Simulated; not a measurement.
**NaSe+ (triplet): correlated methods under varied settings at distance Se1–Na2 = 4.148 Å**

Aim: run NaSe+ (triplet) at one geometry under a spread of methods, basis sets, frozen cores, active spaces and options, and see what each costs and gives.

Computed with an electronic-structure code, Gaussian basis. Level: the settings change from run to run.

## (1) The geometry

The geometry derives from a PBE0/def2-TZVP stationary point (not a proven minimum). One bond is set to the value named and the two fragments are kept rigid. No spin-orbit coupling is included. 

2 atoms, charge 1, spin multiplicity 3.

Atoms are counted from 1 here; the program's logs count them from 0.

No contacts short enough for the rule that draws bonds.

Coordinates:

```xyz
2
charge 1, multiplicity 3
Se    0.00000    0.00000    0.00000
Na    0.00000    0.00000    4.14800
```

## (2) MP2 on ROHF/pcseg-2

The input, in.yaml:

```yaml
crystal:
  periodic: [false, false, false]
  atoms:
    - {symbol: Se, position_ang: [0.000000, 0.000000, 0.000000]}
    - {symbol: Na, position_ang: [0.000000, 0.000000, 4.148000]}
basis:
  gaussian: {orbitals: pcseg-2}
total_charge: 1
magnetization: {spin_polarized: false, initial_magnetization: 2}
correlation: {method: mp2, electrons: outside_noble_gas}
accuracy: high
scf: {lower_state_search: off}
```

Started as:

```
$ dft run in.yaml --threads 1 --pin off --events-out ev --progress --plain --max-ram 2393MiB
```

The log of the run:

```text
Functional definition: HF
  name "HF"
  cite "Fock, Z. Phys. 61, 126 (1930) doi:10.1007/BF01340294"
  parent pbe
  exchange = exact_x
  correlation = 0
these checks for a lower state are left out or cut short: stability, starts, cluster_reference, orbital_swaps, neighbouring_geometries, increment
806 factors; integrals over basis functions are off by at most 7.1e-9 eV
mean field evaluation 1: about -69701.9096 eV, gradient 1.4e1 eV
mean field evaluation 2: about -69701.9171 eV, gradient 1.4e1 eV
mean field evaluation 4: about -69702.3715 eV, gradient 5.6e-1 eV
mean field evaluation 8: about -69702.3743 eV, gradient 1.7e-3 eV
mean field -69702.37428113 eV, -2561.5150088655 hartree, gradient 2.5e-8 eV, S^2 2.000000; 0 other end points of the search recorded, 0 dependent functions left out
19 core orbitals not correlated: weight in the atoms' cores, before any rotation towards them, 1.000 or more for the frozen orbitals, at most 0.000 for the correlated occupied ones
reference -69702.37428113 eV, -2561.5150088655 hartree; 4, 2 occupied and 39, 41 virtual orbitals, 806 factors
second order -2.76876038 eV of doubles, -0.08516876 eV of singles
Total energy: -69705.22821028 eV, -2561.6198888271 hartree
Checks for a lower state left out: stability, starts, cluster_reference, orbital_swaps, neighbouring_geometries, increment
```

It took 0.84 s on 1 thread of Arm Neoverse V1, shared host.

## (3) HF/cc-pVDZ

The input, in.yaml:

```yaml
crystal:
  periodic: [false, false, false]
  atoms:
    - {symbol: Se, position_ang: [0.000000, 0.000000, 0.000000]}
    - {symbol: Na, position_ang: [0.000000, 0.000000, 4.148000]}
basis:
  gaussian: {orbitals: cc-pVDZ}
total_charge: 1
magnetization: {spin_polarized: false, initial_magnetization: 2}
hamiltonian: {xc: hf}
scf: {lower_state_search: full}
output: {orbitals: {seedname: orbitals}}
```

Launched as before.

The log of the run:

```text
Functional definition: HF
  name "HF"
  cite "Fock, Z. Phys. 61, 126 (1930) doi:10.1007/BF01340294"
  parent pbe
  exchange = exact_x
  correlation = 0
496 factors; integrals over basis functions are off by at most 3.9e-4 eV
mean field evaluation 1: about -69700.9151 eV, gradient 1.1e1 eV
mean field evaluation 2: about -69700.9171 eV, gradient 1.1e1 eV
mean field evaluation 4: about -69701.2973 eV, gradient 4.9e-1 eV
mean field evaluation 8: about -69701.2999 eV, gradient 7.0e-4 eV
mean field evaluation 16: about -69701.2731 eV, gradient 1.7e0 eV
mean field evaluation 32: about -69701.2321 eV, gradient 2.6e-1 eV
mean field evaluation 64: about -69701.2960 eV, gradient 4.9e-1 eV
mean field evaluation 96: about -69701.2634 eV, gradient 2.3e0 eV
mean field -69701.29994567 eV, -2561.4755277653 hartree, gradient 1.2e-5 eV, S^2 2.000000; 7 other end points of the search recorded, 0 dependent functions left out
reference -69701.29994567 eV, -2561.4755277653 hartree; 23, 21 occupied and 22, 24 virtual orbitals, 496 factors
Total energy: -69701.29994567 eV, -2561.4755277653 hartree
```

Run time: 1.4 s. Hardware: 1 thread of Arm Neoverse V1, shared host.

## (4) BCCD on ROHF/def2-SVP

The input, in.yaml:

```yaml
crystal:
  periodic: [false, false, false]
  atoms:
    - {symbol: Se, position_ang: [0.000000, 0.000000, 0.000000]}
    - {symbol: Na, position_ang: [0.000000, 0.000000, 4.148000]}
basis:
  gaussian: {orbitals: def2-SVP}
total_charge: 1
magnetization: {spin_polarized: false, initial_magnetization: 2}
correlation: {method: bccd, electrons: valence, diis_vectors: 1}
accuracy: high
scf: {lower_state_search: off}
output: {forces: true}
```

Same command.

The log of the run (excerpt; [...] marks lines left out):

```text
Functional definition: HF
  name "HF"
  cite "Fock, Z. Phys. 61, 126 (1930) doi:10.1007/BF01340294"
  parent pbe
[...]
698 factors; integrals over basis functions are off by at most 4.3e-9 eV
[...]
mean field -69692.46077224 eV, -2561.1506941333 hartree, gradient 2.5e-8 eV, S^2 2.000000; 0 other end points of the search recorded, 0 dependent functions left out
10 core orbitals not correlated: weight in the atoms' cores, before any rotation towards them, 1.000 or more for the frozen orbitals, at most 0.000 for the correlated occupied ones
reference -69692.46077224 eV, -2561.1506941333 hartree; 13, 11 occupied and 24, 26 virtual orbitals, 698 factors
second order -5.21533207 eV of doubles, -0.07653400 eV of singles
cycle   1  -5.33205451 eV  change   -3.9e-2 eV  update   4.1e-2
[...]
cycle  40  -5.47106594 eV  change   1.3e-10 eV  update   2.1e-9
[...]
Total energy: -69697.93183818 eV, -2561.3517520982 hartree
Atom 0 at     0.000000     0.000000     0.000000 Å, force     0.000000     0.000000     0.255228 eV/Å
Atom 1 at     0.000000     0.000000     4.148000 Å, force    -0.000000    -0.000000    -0.255228 eV/Å
Dipole moment:     0.000000     0.000000     2.854427 e Å
Checks for a lower state left out: starts, cluster_reference, orbital_swaps, neighbouring_geometries, increment
```

It took 19 s on 1 thread of Arm Neoverse V1, shared host; peak memory 0.27 GiB.

From the report: correlation -5.4711 eV; largest double amplitude 0.05.

## (5) CASSCF(2,4)/def2-SVPD

The input, in.yaml:

```yaml
crystal:
  periodic: [false, false, false]
  atoms:
    - {symbol: Se, position_ang: [0.000000, 0.000000, 0.000000]}
    - {symbol: Na, position_ang: [0.000000, 0.000000, 4.148000]}
basis:
  gaussian: {orbitals: def2-SVPD}
total_charge: 1
magnetization: {spin_polarized: false, initial_magnetization: 2}
correlation: {active_space: {window: {electrons: 2, orbitals: 4}}}
scf: {lower_state_search: light}
output: {forces: true}
```

Same command.

The log of the run (excerpt; [...] marks lines left out):

```text
Functional definition: HF
  name "HF"
  cite "Fock, Z. Phys. 61, 126 (1930) doi:10.1007/BF01340294"
  parent pbe
[...]
550 factors; integrals over basis functions are off by at most 5.7e-4 eV
[...]
mean field -69692.50138238 eV, -2561.1521865284 hartree, gradient 2.8e-6 eV, S^2 2.000000; 8 other end points of the search recorded, 0 dependent functions left out
reference -69692.50138238 eV, -2561.1521865284 hartree; 23, 21 occupied and 36, 38 virtual orbitals, 550 factors
state -69692.62956931 eV, -2561.1568973111 hartree
[...]
Total energy: -69692.62956931 eV, -2561.1568973111 hartree
Atom 0 at     0.000000     0.000000     0.000000 Å, force     0.000000     0.000000     0.216585 eV/Å
Atom 1 at     0.000000     0.000000     4.148000 Å, force    -0.000000    -0.000000    -0.216585 eV/Å
Dipole moment:     0.000000     0.000000     2.852595 e Å
```

It took 4.9 s on 1 thread of Arm Neoverse V1, shared host.

From the report: 16 determinants; active occupations 1.00, 1.00, 0.00, 0.00.

## (6) BCCD on UHF/cc-pVTZ

The input, in.yaml:

```yaml
crystal:
  periodic: [false, false, false]
  atoms:
    - {symbol: Se, position_ang: [0.000000, 0.000000, 0.000000]}
    - {symbol: Na, position_ang: [0.000000, 0.000000, 4.148000]}
basis:
  gaussian: {orbitals: cc-pVTZ}
total_charge: 1
magnetization: {spin_polarized: true, initial_magnetization: 2}
correlation: {method: bccd, electrons: outside_noble_gas}
```

Launched as before.

The log of the run (excerpt; [...] marks lines left out):

```text
Functional definition: HF
  name "HF"
  cite "Fock, Z. Phys. 61, 126 (1930) doi:10.1007/BF01340294"
  parent pbe
[...]
469 factors; integrals over basis functions are off by at most 1.3e-3 eV
[...]
mean field -69703.55360620 eV, -2561.5583482623 hartree, gradient 3.6e-6 eV, S^2 2.012375; 10 other end points of the search recorded, 0 dependent functions left out
determinant -69703.55360620 eV, -2561.5583482623 hartree, with singles and doubles -69706.78648131 eV, -2561.6771542312 hartree
determinant -69703.29009221 eV, -2561.5486643017 hartree, with singles and doubles -69706.53363139 eV, -2561.6678621680 hartree
determinant -69703.55360620 eV, -2561.5583482623 hartree, with singles and doubles -69706.78217888 eV, -2561.6769961199 hartree
determinant -69703.29009221 eV, -2561.5486643017 hartree, with singles and doubles -69706.52960105 eV, -2561.6677140559 hartree
19 core orbitals not correlated: weight in the atoms' cores, before any rotation towards them, 1.000 or more for the frozen orbitals, at most 0.000 for the correlated occupied ones
reference -69703.55360620 eV, -2561.5583482623 hartree; 4, 2 occupied and 54, 56 virtual orbitals, 469 factors
second order -2.71096054 eV of doubles, -0.00000000 eV of singles
cycle   1  -3.22700205 eV  change    1.6e-3 eV  update   1.0e-3
[...]
cycle   6  -3.22665953 eV  change    2.3e-6 eV  update   6.7e-6
Total energy: -69706.78026573 eV, -2561.6769258130 hartree
```

Wall time 9 s (1 thread of Arm Neoverse V1, shared host).

From the report: ⟨S²⟩ of the determinant 2.012 (pure triplet: 2.00); correlation -3.2267 eV; largest double amplitude 0.04.

## (7) BCCD(T) on ROHF/cc-pVTZ

in.yaml: that of step 6 with these lines changed.

```diff
@@ -8,3 +8,4 @@
 total_charge: 1
-magnetization: {spin_polarized: true, initial_magnetization: 2}
-correlation: {method: bccd, electrons: outside_noble_gas}
+magnetization: {spin_polarized: false, initial_magnetization: 2}
+correlation: {method: bccd_t, electrons: outside_noble_gas}
+accuracy: high
```

Launched as before.

The log of the run (excerpt; [...] marks lines left out):

```text
Functional definition: HF
  name "HF"
  cite "Fock, Z. Phys. 61, 126 (1930) doi:10.1007/BF01340294"
  parent pbe
[...]
955 factors; integrals over basis functions are off by at most 4.3e-9 eV
[...]
mean field -69703.40848389 eV, -2561.5530151158 hartree, gradient 5.8e-8 eV, S^2 2.000000; 7 other end points of the search recorded, 0 dependent functions left out
[...]
determinant -69703.40848389 eV, -2561.5530151158 hartree, with singles and doubles -69706.77577433 eV, -2561.6767607572 hartree
determinant -69703.15267447 eV, -2561.5436142929 hartree, with singles and doubles -69706.52349515 eV, -2561.6674896682 hartree
determinant -69703.40848389 eV, -2561.5530151158 hartree, with singles and doubles -69706.76909081 eV, -2561.6765151420 hartree
determinant -69703.15267447 eV, -2561.5436142929 hartree, with singles and doubles -69706.51709519 eV, -2561.6672544740 hartree
19 core orbitals not correlated: weight in the atoms' cores, before any rotation towards them, 1.000 or more for the frozen orbitals, at most 0.000 for the correlated occupied ones
reference -69703.40848389 eV, -2561.5530151158 hartree; 4, 2 occupied and 54, 56 virtual orbitals, 955 factors
second order -2.78705242 eV of doubles, -0.08696550 eV of singles
cycle   1  -3.36336022 eV  change   -2.8e-3 eV  update   1.0e-3
[...]
cycle  18  -3.36272247 eV  change   1.1e-10 eV  update  3.7e-10
perturbative correction -0.10294023 eV, -0.0037829836 hartree
Total energy: -69706.87414659 eV, -2561.6803758709 hartree
```

Wall time 16 s (1 thread of Arm Neoverse V1, shared host); peak memory 0.37 GiB.

From the report: correlation -3.4657 eV; largest double amplitude 0.04.

## (8) The runs in one table

Where basis and cores are those of an earlier UCCSDT(Q)/cc-pVTZ run (-69706.9025 eV), and the state is the same kind, the miss against it is given.

```csv
level,correlated,functions,energy (eV),from UCCSDT(Q) (meV),time
MP2 on ROHF/pcseg-2,outside noble gas,62,-69705.2282,,0.84 s
HF/cc-pVDZ,,45,-69701.2999,,1.4 s
BCCD on ROHF/def2-SVP,valence,47,-69697.9318,,19 s
"CASSCF(2,4)/def2-SVPD",,59,-69692.6296,,4.9 s
BCCD on UHF/cc-pVTZ,outside noble gas,77,-69706.7803,122.3,9 s
BCCD(T) on ROHF/cc-pVTZ,outside noble gas,77,-69706.8741,28.4,16 s
```

## (9) Summary of results

| quantity | value |
| --- | --- |
| runs | 6 |
| quickest | MP2 on ROHF/pcseg-2, 0.84 s |
| slowest | BCCD on ROHF/def2-SVP, 19 s |
| nearest to UCCSDT(Q) | BCCD(T) on ROHF/cc-pVTZ (+28.4 meV) |

In words: Total energies in different bases or with other cores can't be set against each other. BCCD on ROHF/def2-SVP took 22 times as long as MP2 on ROHF/pcseg-2. Among the comparable runs the misses span +28 to +122 meV.
